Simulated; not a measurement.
# TlBi2 (101): surface energy and levels, part 2 of 4

This session takes TlBi2 and sets out to relax the bulk, then compute energy, relaxation and work function or band edges of the (101) face.

DFT PBE, scalar-relativistic, plane waves, PAW. Earlier steps stand in the parts before.

### Step 7. Single point on the unrelaxed (101) slab

The cell repeats along c, and a dipole correction in the vacuum removes the field between the copies.

File input.yaml:

```yaml
crystal:
  lattice:
    - [5.7652830932, 0.0, 0.0]
    - [-2.8826415466, 6.0380531675, 0.0]
    - [0.0, 0.0, 24.3590771978]
  atoms:
    - { symbol: Bi, position: [0.5349032679, 0.0698065358, 0.307893437] }
    - { symbol: Tl, position: [0.8418839215, 0.6837678429, 0.3271040933] }
    - { symbol: Bi, position: [0.1488645751, 0.2977291501, 0.3463147496] }
    - { symbol: Bi, position: [0.3767871894, 0.7535743787, 0.4231573748] }
    - { symbol: Tl, position: [0.6837678429, 0.3675356859, 0.4423680311] }
    - { symbol: Bi, position: [0.9907484965, 0.9814969931, 0.4615786874] }
    - { symbol: Bi, position: [0.2186711108, 0.4373422217, 0.5384213126] }
    - { symbol: Tl, position: [0.5256517644, 0.0513035288, 0.5576319689] }
    - { symbol: Bi, position: [0.832632418, 0.665264836, 0.5768426252] }
    - { symbol: Bi, position: [0.0605550323, 0.1211100646, 0.6536852504] }
    - { symbol: Tl, position: [0.3675356859, 0.7350713718, 0.6728959067] }
    - { symbol: Bi, position: [0.6745163395, 0.349032679, 0.692106563] }
basis:
  ecutwfc: 420
kpoints:
  mp_grid: { grid: [7, 6, 1] }
hamiltonian:
  xc: pbe
scf:
  occupations: { method: gaussian, width: 0.1 }
output:
  forces: true
  eigenvalues: true
  write_density: true
  write_potential: true
  elf: true
  volumetric_format: npy
efield:
  axis: 3
  dipole_correction: true
  ramp_width: 0.04
```

The run is started by

```bash
$ dft run input.yaml --threads 4 --pin off --max-ram 10240MiB --backend cpu --events-out ev --progress --plain --runs-dir out
```

What it wrote:

```text
Warning: crystal.symmetry: narrowed to the stabiliser of the k-point mesh — unitary ops 2 → 1; excluded 1 operation that carries a point of the 7×6×1 mesh (shift [0, 0, 0]) off the mesh (the run samples exactly the mesh kpoints.mp_grid names, as under crystal.symmetry.detect: false, and its converged state has the mesh's symmetry, not the crystal's; ε∞, the Born charges and the force constants of a linear response (`dielectric:` by the response, `phonons.method: dfpt`) are averaged over those of the crystal's operations that the state keeps within a tolerance, where `mesh_tensors`, `unaveraged_element` or `gamma_mean_max_change_ev_ang2` stands beside them; a row that `dielectric.field_direction` solves alone is averaged likewise, with nothing beside; a Γ-centred mesh of equal divisions is mapped onto itself by every operation and keeps the whole group, as does a half-shifted one under kpoints.further_shifts: images)
Warning: RAYON_NUM_THREADS=4 ignored (pool sized by the plan → 4); use --threads N
Engine: dft, aarch64-unknown-linux-gnu
Pseudopotentials: kind: paw
Pseudopotential: Bi, paw, valence charge 15, recommended cutoff 420 eV (normal), Bi.paw
Pseudopotential: Tl, paw, valence charge 13, recommended cutoff 420 eV (normal), Tl.paw
Functional definition: PBE
  parameter kappa = 0.804
  parameter beta = 0.06672455060314922
  exchange = pbe_x(kappa = kappa, mu = beta*pi^2/3)
  correlation = pbe_c(beta = beta)
Crystal: 12 atoms, lattice volume = 847.966 Å³
Basis set: ecut = 420 eV, 16613 PW (Γ), exchange–correlation on 80×90×360 points (8 copies of the dense FFT grid, shifted against one another)
Bands: 104, of which v1, the nominal top of the filled ones, is band 86 counted from 1 (85 counted from 0)
Symmetry: 1 space group operations
k-points: 22 of 42 (time reversal used)
Non-local potential: Bi, projectors of the file, l = 0: 2, l = 1: 2, l = 2: 2, l = 3: 2
Non-local potential: Tl, projectors of the file, l = 0: 2, l = 1: 2, l = 2: 2, l = 3: 1
PAW form: soft (Blöchl's): semilocal exchange-correlation on the pseudo side does not see the compensation charge
PAW one-centre angular grid: Bi, 590 points (default); XC on 64 Gauss nodes
PAW one-centre angular grid: Tl, 590 points (default); XC on 64 Gauss nodes
Initial density: superposition of atomic densities (neutral atoms: chi_scale 0, normalization atom), corrected by the library's trained network
Initial wavefunctions: pseudopotential atomic-orbital guess
Functional: x = pbe(κ = 0.804, μ = 0.2195149727645171), c = pbe(β = 0.06672455060314922)
SCF iter   1: F=—  HF=-144947.817442 eV  |F-HF|=—  |Δ(HF+E_count)|=         —  Δρ=1.33e-3  dr2=4.36e-2  ethr=1.77e-3  p=-0.000 e·Å  D=-8.41e-13 V/Å  ΔV_dip=0.00 eV  dr2_dipole=2.66e-7  V_vac-E_F(+/−)=4.10/4.10 eV  ⟨swp⟩=6.5  Hψ=9808  notcnv=0  defer=7
efield: sawtooth ramp at fractional position 0.9800 (placed from the atoms, in the widest stretch of the axis that holds none; the zero of the levels goes with the place), width 0.0400; the density the first Hamiltonian is built on has a dipole p = -0.000 e·Å; the dipole correction subtracts the counter field D = -8.41e-13 V/Å, which shifts the + side's vacuum level by +0.00 eV against the − side's; the planar-averaged density in the ramp window peaks in size at 1.4e-5 e/Å³
preconditioner: auto → LDOS  [metal: Δε(μ)=0.074 eV  Ē_g=16.980 eV  σ=0.100 eV  W_gap=0.39  n_scr=128 (ndim 8)  ℏωp=16.7 eV  f_vac=0.489  D(μ)=7.17/eV (n_scr^D=30)  β→1.0]
SCF iter   2: F=—  HF=-144947.813552 eV  |F-HF|=—  |Δ(HF+E_count)|=   3.89e-3  Δρ=6.78e-4  dr2=6.14e-3  ethr=2.54e-5  p=-0.000 e·Å  D=-8.37e-6 V/Å  ΔV_dip=0.00 eV  dr2_dipole=2.03e-7  V_vac-E_F(+/−)=4.08/4.08 eV  ⟨swp⟩=2.0  Hψ=4542  notcnv=0  defer=26
SCF iter   3: F=—  HF=-144947.812888 eV  |F-HF|=—  |Δ(HF+E_count)|=   6.64e-4  Δρ=2.70e-4  dr2=1.42e-3  ethr=3.57e-6  p=-0.000 e·Å  D=-1.45e-6 V/Å  ΔV_dip=0.00 eV  dr2_dipole=1.40e-8  V_vac-E_F(+/−)=4.08/4.08 eV  ⟨swp⟩=2.0  Hψ=3982  notcnv=0  defer=26
SCF iter   4: F=—  HF=-144947.812679 eV  |F-HF|=—  |Δ(HF+E_count)|=   2.09e-4  Δρ=6.27e-5  dr2=6.34e-5  ethr=8.28e-7  p=-0.000 e·Å  D=-1.40e-7 V/Å  ΔV_dip=0.00 eV  dr2_dipole=2.84e-10  V_vac-E_F(+/−)=4.08/4.08 eV  ⟨swp⟩=2.0  Hψ=3976  notcnv=0  defer=26
SCF iter   5: F=—  HF=-144947.812798 eV  |F-HF|=—  |Δ(HF+E_count)|=   1.19e-4  Δρ=1.99e-5  dr2=6.42e-6  ethr=3.69e-8  p=0.000 e·Å  D=2.82e-7 V/Å  ΔV_dip=-0.00 eV  dr2_dipole=6.52e-11  V_vac-E_F(+/−)=4.08/4.08 eV  ⟨swp⟩=2.0  Hψ=3786  notcnv=0  defer=26
SCF iter   6: F=—  HF=-144947.812799 eV  |F-HF|=—  |Δ(HF+E_count)|=   2.61e-8  Δρ=6.80e-6  dr2=6.12e-7  ethr=3.73e-9  p=0.000 e·Å  D=1.10e-7 V/Å  ΔV_dip=-0.00 eV  dr2_dipole=1.48e-11  V_vac-E_F(+/−)=4.08/4.08 eV  ⟨swp⟩=2.1  Hψ=3107  notcnv=0  defer=26
SCF iter   7: F=-144947.812799 eV  HF=-144947.812799 eV  |F-HF|=6.98e-10  |Δ(HF+E_count)|=   2.50e-7  Δρ=2.08e-6  dr2=5.53e-8  ethr=5.81e-11  p=0.000 e·Å  D=5.41e-8 V/Å  ΔV_dip=-0.00 eV  dr2_dipole=3.65e-12  V_vac-E_F(+/−)=4.08/4.08 eV  ⟨swp⟩=18.8  Hψ=22556  notcnv=0
SCF 1 converged in 7 iterations: F = -144947.812799 eV  dr2 = 5.53e-8
WARN: The output density's exchange-correlation potential varies sharply where the density is thin. Do not read a vacuum level from v_tot or v_xc, or from such a field of the output density. On a cell that repeats whose density bears no net charge and no dipole along the vacuum's axis use v_es (v_loc + v_h of the components); under efield.dipole_correction with no amplitude use v_es + v_field, which holds any external_charges[].barrier, or the levels of the report's work_function block, which leave it out; under a non-zero efield.amplitude the vacuum is tilted and has no level; on a cell that repeats and bears such a dipole with no correction it is tilted too, and efield.dipole_correction with no amplitude gives each side of its ramp a level where efield: is served; in a cell that repeats whose density bears a net charge (total_charge, or a fill off its count) it is curved and has none; of a slab under crystal.periodic whose density bears no net charge use v_es, which has a level on each side, short of where the two are joined; of another it falls or rises all the way out and has none; of a slab beside external_charges read slab_vacuum_level instead, which it has where they leave it neutral. The grid or the basis barely resolves most such structure, and the values can differ between equally converged runs; as a rule a tighter scf.convergence.dr2_threshold does not remove it. Where the density itself ripples (under the LDA too) a higher basis.ecutwfc lessens it. The files hold the spikes' plane waves up to the density's cutoff. Files: v_tot_of_output_density and the like, and their columns of v_z.tsv (output.write_potential); v_xc_of_output_density and the like, and their columns of v_comp_z.tsv (output.write_potential_components). Measured: with its Gaussian average of σ = 0.25 Å subtracted twice, the exchange-correlation potential is over 0.1 eV at 344 of the grid points where the equally averaged density (valence and model cores) is under 1e-3 e/Å³, and 0.436 eV at the most among them, at an averaged density of 3.6e-8 e/Å³. The input density's (outcome.potential() and, of a run that writes arrays, v_tot and v_xc) is over 0.1 eV, so measured, at 1 points of its own thin density, 0.101 eV at the most. See output.write_potential in the manual, Limitations
SCF converged after 7 iterations
Free energy (F): -144947.812799 eV
Harris-Foulkes:  -144947.812799 eV  (|F-HF|=6.98e-10)
Internal energy: -144947.775820 eV  (E = F + TS)
E sigma→0 (E₀):  -144947.794310 eV
Entropy (-TS):   -0.036978 eV (-3.082 meV/atom)
Fermi energy:    2.507150 eV
Dipole field:    D = -0.000001 V/Å  (p = -0.000006 e·Å, saw-weighted, corrected)
Work function:   Φ+ = 4.0790 eV   Φ− = 4.0789 eV
Levels:          The Fermi level and band energies are counted from a zero that moves with the ramp; work functions are not
--- Per-component energies (eV) ---
  E_band       = -2109.243797
  E_kinetic    = 3739.325318
  E_local      = -108753.787056  (includes V_loc(G=0)·N_el)
  E_nonlocal   = 5745.086901
  E_hartree    = 51123.700917
  E_xc         = -2127.877600
  E_vxc        = -1714.429902  (∫ρ·V_xc dr)
  E_paw        = -125957.291511  (= ΣΔE_a)
  E_vpaw       = -3372.850732  (= ΣTr[D̂ρ^β])
  E_aug_tail   = -0.003332  (compensation charges beyond the density's cutoff)
  E_efield     = 0.000000  (sawtooth field / dipole correction)
  E_vefield    = 0.000000  (∫n·V_field dr)
  E_ewald      = 31283.070544
  E_smearing   = -0.036978  (= −TS)
  E_closure    = -0.000000  (closes the sum)
  Σ components = -144947.812799   (vs F -144947.812799, Δ=0.00e0)
--- Forces (eV/Å), atoms counted from 1 ---
  atom   1  Bi    -0.00476599     0.05278704     0.47299270
  atom   2  Tl     0.00084778     0.10332299    -0.15248466
  atom   3  Bi     0.00715441    -0.28610171     0.17812541
  atom   4  Bi    -0.01195832     0.19448260    -0.47356851
  atom   5  Tl     0.00311820    -0.11618683    -0.01096860
  atom   6  Bi     0.01004567     0.16071304    -0.35151412
  atom   7  Bi    -0.01004541    -0.16071320     0.35151417
  atom   8  Tl    -0.00311803     0.11618695     0.01096868
  atom   9  Bi     0.01195830    -0.19448242     0.47356831
  atom  10  Bi    -0.00715430     0.28610174    -0.17812539
  atom  11  Tl    -0.00084784    -0.10332308     0.15248461
  atom  12  Bi     0.00476597    -0.05278700    -0.47299249
  max |Σ_I F_I| component: 4.38e-7 eV/Å
--- Band table (eV; the first three rows and the last of 22) ---
  k-point 0: bands = ["-20.4089", "-20.3974", "-20.3922", "-20.3904", "-20.3858", "-20.3548", "-20.3448", "-20.3437", "-20.3436", "-20.3433", "-20.3297", "-20.3046", "-20.2910", "-20.2890", "-20.2839", "-20.2773", "-20.2665", "-20.2629", "-20.2619", "-20.2577", "-20.2569", "-20.2424", "-20.2417", "-20.2332", "-20.2269", "-20.2266", "-20.2200", "-20.2148", "-20.1908", "-20.1724", "-20.0332", "-20.0326", "-20.0284", "-20.0284", "-20.0112", "-20.0112", "-19.9943", "-19.9943", "-19.9895", "-19.9887", "-9.8995", "-9.3430", "-9.1161", "-9.0778", "-9.0558", "-8.9975", "-8.9834", "-8.9574", "-8.9228", "-8.9201", "-8.9121", "-8.9116", "-8.8566", "-8.8523", "-8.8374", "-8.8316", "-8.8309", "-8.8088", "-8.8042", "-8.7599", "-8.7541", "-8.6622", "-8.3893", "-7.7787", "-7.2783", "-7.1214", "-6.8749", "-6.8380", "-3.4328", "-3.3541", "-3.0357", "-2.5491", "-0.9418", "-0.5501", "-0.3784", "-0.2916", "-0.0002", "0.0439", "0.3155", "0.5035", "0.5692", "0.6413", "1.3122", "1.3243", "1.3353", "1.8660", "2.1298", "2.3818", "2.4201", "3.4108", "3.6678", "3.7374", "4.1006", "4.2463", "4.2728", "4.9629", "5.1327", "5.1982", "5.6011", "6.2156", "6.2189", "6.2227", "6.5262", "6.7364"]
  k-point 1: bands = ["-20.4082", "-20.3987", "-20.3931", "-20.3914", "-20.3857", "-20.3544", "-20.3502", "-20.3472", "-20.3420", "-20.3342", "-20.3296", "-20.3043", "-20.2902", "-20.2874", "-20.2835", "-20.2782", "-20.2675", "-20.2622", "-20.2607", "-20.2578", "-20.2551", "-20.2448", "-20.2424", "-20.2318", "-20.2270", "-20.2263", "-20.2201", "-20.2152", "-20.1945", "-20.1716", "-20.0331", "-20.0324", "-20.0284", "-20.0284", "-20.0112", "-20.0112", "-19.9943", "-19.9943", "-19.9897", "-19.9888", "-9.8122", "-9.2743", "-9.1145", "-9.0659", "-9.0380", "-8.9978", "-8.9822", "-8.9570", "-8.9351", "-8.9264", "-8.9111", "-8.9103", "-8.8666", "-8.8563", "-8.8458", "-8.8293", "-8.8245", "-8.8105", "-8.8048", "-8.7600", "-8.7536", "-8.6658", "-8.3935", "-7.9339", "-7.5816", "-7.2043", "-6.7822", "-6.5251", "-3.8158", "-3.3804", "-2.9976", "-2.7579", "-0.9861", "-0.6007", "-0.3644", "-0.1974", "0.1688", "0.2764", "0.4623", "0.5807", "0.6556", "0.9259", "1.3314", "1.5670", "1.7662", "2.1001", "2.2660", "2.3828", "2.6248", "3.1783", "3.5577", "3.8102", "3.9492", "4.1851", "4.5400", "4.5963", "5.2943", "5.3240", "5.5163", "5.9389", "5.9945", "6.2621", "6.3806", "6.5710"]
  k-point 2: bands = ["-20.4065", "-20.4006", "-20.3972", "-20.3904", "-20.3871", "-20.3535", "-20.3531", "-20.3501", "-20.3412", "-20.3294", "-20.3249", "-20.3043", "-20.2885", "-20.2842", "-20.2829", "-20.2799", "-20.2685", "-20.2590", "-20.2587", "-20.2580", "-20.2550", "-20.2442", "-20.2437", "-20.2341", "-20.2270", "-20.2258", "-20.2203", "-20.2160", "-20.2001", "-20.1711", "-20.0330", "-20.0321", "-20.0284", "-20.0283", "-20.0113", "-20.0113", "-19.9943", "-19.9943", "-19.9899", "-19.9889", "-9.5683", "-9.1275", "-9.1066", "-9.0403", "-9.0036", "-8.9990", "-8.9796", "-8.9563", "-8.9512", "-8.9388", "-8.9091", "-8.9076", "-8.8870", "-8.8570", "-8.8557", "-8.8256", "-8.8216", "-8.8123", "-8.8064", "-8.7603", "-8.7535", "-8.6696", "-8.4816", "-8.2954", "-7.8690", "-7.2953", "-6.6655", "-6.1927", "-4.1820", "-3.6292", "-3.0569", "-3.0445", "-1.3411", "-0.6414", "-0.0970", "0.1584", "0.1994", "0.5446", "0.7035", "0.8719", "1.0876", "1.3925", "1.8123", "2.0684", "2.2697", "2.3152", "2.3748", "2.7119", "3.1668", "3.2185", "3.2803", "3.8954", "4.0487", "4.1722", "4.2584", "4.4825", "5.1257", "5.2234", "5.3568", "5.5216", "5.6460", "5.8453", "6.2211", "6.3504"]
  k-point 21: bands = ["-20.4145", "-20.4102", "-20.4071", "-20.3978", "-20.3907", "-20.3684", "-20.3565", "-20.3488", "-20.3330", "-20.3314", "-20.3293", "-20.2938", "-20.2912", "-20.2891", "-20.2809", "-20.2773", "-20.2747", "-20.2687", "-20.2672", "-20.2561", "-20.2533", "-20.2371", "-20.2285", "-20.2256", "-20.2252", "-20.2243", "-20.2207", "-20.2159", "-20.1896", "-20.1718", "-20.0278", "-20.0278", "-20.0225", "-20.0224", "-20.0069", "-20.0067", "-19.9933", "-19.9932", "-19.9914", "-19.9913", "-9.3522", "-9.1144", "-9.0979", "-9.0626", "-9.0178", "-9.0025", "-8.9854", "-8.9731", "-8.9594", "-8.9328", "-8.9068", "-8.8861", "-8.8747", "-8.8667", "-8.8327", "-8.8225", "-8.8092", "-8.8042", "-8.7908", "-8.7517", "-8.6611", "-8.5760", "-8.0230", "-7.9644", "-7.6864", "-7.5428", "-7.4006", "-7.2241", "-4.3726", "-3.9042", "-3.2695", "-2.5419", "-0.9888", "-0.6829", "-0.6492", "-0.4195", "-0.1773", "0.0101", "0.4774", "0.8051", "1.0567", "1.4397", "1.5756", "1.9402", "2.8036", "2.8918", "3.2863", "3.5391", "3.7172", "3.9259", "4.0250", "4.1692", "4.3150", "4.4610", "4.7771", "4.8408", "5.1057", "5.2466", "5.6306", "5.6916", "6.0008", "6.0726", "6.3836", "6.4495"]
```

Wall time 93 s (4 threads of Arm Neoverse V2, shared host); peak memory 2.7 GiB.

Read from this run: work function 4.08 eV.

Plane-averaged electrostatic potential energy of an electron across the slab, counted from the Fermi level:

(z (Å), V (eV)): (1.62, 4.08), (2.17, 4.08), (2.44, 4.08), (2.98, 4.08), (3.25, 4.08), (3.79, 4.08), (4.33, 4.07), (4.60, 4.06), (5.14, 4.00), (5.41, 3.94), (5.95, 3.56), (6.50, 2.16), (6.77, 0.32), (7.31, -6.32), (7.58, -8.90), (8.12, -10.17), (8.39, -8.76), (8.93, -2.92), (9.47, -0.39), (9.74, -2.22), (10.28, -8.29), (10.56, -10.02), (11.10, -9.53), (11.64, -4.19), (11.91, -1.38), (12.45, -1.38), (12.72, -4.19), (13.26, -9.53), (13.80, -10.02), (14.07, -8.29), (14.62, -2.22), (14.89, -0.39), (15.43, -2.92), (15.97, -8.76), (16.24, -10.17), (16.78, -8.90), (17.05, -6.32), (17.59, 0.32), (17.86, 2.16), (18.40, 3.56), (18.95, 3.94), (19.22, 4.00), (19.76, 4.06), (20.03, 4.07), (20.57, 4.08), (21.11, 4.08), (21.38, 4.08), (21.92, 4.08), (22.19, 4.08), (22.74, 4.08)

Axes a, b and c in the maps are those of this run's conventional cell (a, b, c = 12.076, 5.765, 24.359 Å).

Density in a lattice plane of the grid's cell (edges 12.08 and 24.36 Å, at 0.000 of the third edge), which holds Bi and Tl.

Ten even steps from '0' (0.00 e/Å³) to '9' (7.24 e/Å³):
```
000000000000
000000000000
000000000000
000000000000
000000000000
000021009100
390031000000
000000000050
003700720040
100000000000
900022009101
000023000000
029000000040
000000740030
000000000000
000000000000
000000000000
000000000000
000000000000
000000000000
```
Columns run along the first of these edges and rows up along the second, over one cell in 12 and 20 even steps from the bottom left corner. Atoms in the plane (fractional): Bi at (0.53, 0.31), Tl at (0.84, 0.33), Bi at (0.15, 0.35), Bi at (0.38, 0.42), Tl at (0.68, 0.44), Bi at (0.99, 0.46), Bi at (0.22, 0.54), Tl at (0.53, 0.56), Bi at (0.83, 0.58), Bi at (0.06, 0.65), Tl at (0.37, 0.67), Bi at (0.67, 0.69).

ELF in the same plane.

Ten even steps from '0' (0.00) to '9' (0.62):
```
000000000000
000000000000
000000000000
000000014300
220043079930
874466262742
616356266744
676522642646
145264052656
766742424226
161477450627
676566526423
261636663436
177818245546
012107993142
000001430000
000000000000
000000000000
000000000000
000000000000
```
Columns run along the first of these edges and rows up along the second, over one cell in 12 and 20 even steps from the bottom left corner. Atoms in the plane (fractional): Bi at (0.53, 0.31), Tl at (0.84, 0.33), Bi at (0.15, 0.35), Bi at (0.38, 0.42), Tl at (0.68, 0.44), Bi at (0.99, 0.46), Bi at (0.22, 0.54), Tl at (0.53, 0.56), Bi at (0.83, 0.58), Bi at (0.06, 0.65), Tl at (0.37, 0.67), Bi at (0.67, 0.69).

Both are smooth fields of the valence electrons: close to the nuclei they are not physical.

Outside the cores ELF peaks at 0.63 beside Bi, off the lines to its neighbours, 1.6 Å from Bi.

### Step 8. Changed: basis.precision f64, eigensolver.kind davidson, scf.algorithm density_mixing

input.yaml: that of step 7 with these lines changed.

```diff
@@ -20,2 +20,3 @@
   ecutwfc: 420
+  precision: f64
 kpoints:
@@ -26,2 +27,4 @@
   occupations: { method: gaussian, width: 0.1 }
+  eigensolver: { kind: davidson }
+  algorithm: density_mixing
 output:
@@ -29,6 +32,2 @@
   eigenvalues: true
-  write_density: true
-  write_potential: true
-  elf: true
-  volumetric_format: npy
 efield:
```

The run is started by

```bash
$ dft run input.yaml --threads 4 --pin off --max-ram 10240MiB --backend cpu --events-out ev --progress --plain --runs-dir out
```

What it wrote, shortened:

```text
Warning: crystal.symmetry: narrowed to the stabiliser of the k-point mesh — unitary ops 2 → 1; excluded 1 operation that carries a point of the 7×6×1 mesh (shift [0, 0, 0]) off the mesh (the run samples exactly the mesh kpoints.mp_grid names, as under crystal.symmetry.detect: false, and [...]
Warning: RAYON_NUM_THREADS=4 ignored (pool sized by the plan → 4); use --threads N
[...]
Pseudopotentials: kind: paw
Pseudopotential: Bi, paw, valence charge 15, recommended cutoff 420 eV (normal), Bi.paw
Pseudopotential: Tl, paw, valence charge 13, recommended cutoff 420 eV (normal), Tl.paw
[...]
Levels:          The Fermi level and band energies are counted from a zero that moves with the ramp; work functions are not
[...]
--- Forces (eV/Å), atoms counted from 1 ---
  atom   1  Bi    -0.00476637     0.05278800     0.47298708
  atom   2  Tl     0.00084657     0.10332824    -0.15247634
  atom   3  Bi     0.00715399    -0.28610331     0.17812487
  atom   4  Bi    -0.01195917     0.19448437    -0.47357359
  atom   5  Tl     0.00311805    -0.11618249    -0.01096324
  atom   6  Bi     0.01004568     0.16071076    -0.35151751
  atom   7  Bi    -0.01004577    -0.16071110     0.35151806
  atom   8  Tl    -0.00311790     0.11618223     0.01096301
[...]
--- Band table (eV; the first three rows and the last of 22) ---
[...]
```

Run time: 2.4 min. Hardware: 4 threads of Arm Neoverse V2, shared host; peak memory 2.6 GiB.

| run | ending | energy change | gap (eV) | force (eV/Å) | cycles | time |
| --- | --- | --- | --- | --- | --- | --- |
| step 7 | converged | 0 | 0.00 | 0.51 | 7 | 93 s |
| variant | converged | 0.0 meV/atom | 0.00 | 0.51 | 7 | 2.4 min |

Energy and cycle count are those of the reference, so the change (arithmetic precision and solver) left the result and the number of cycles as they were.

[end of part 2 of 4]
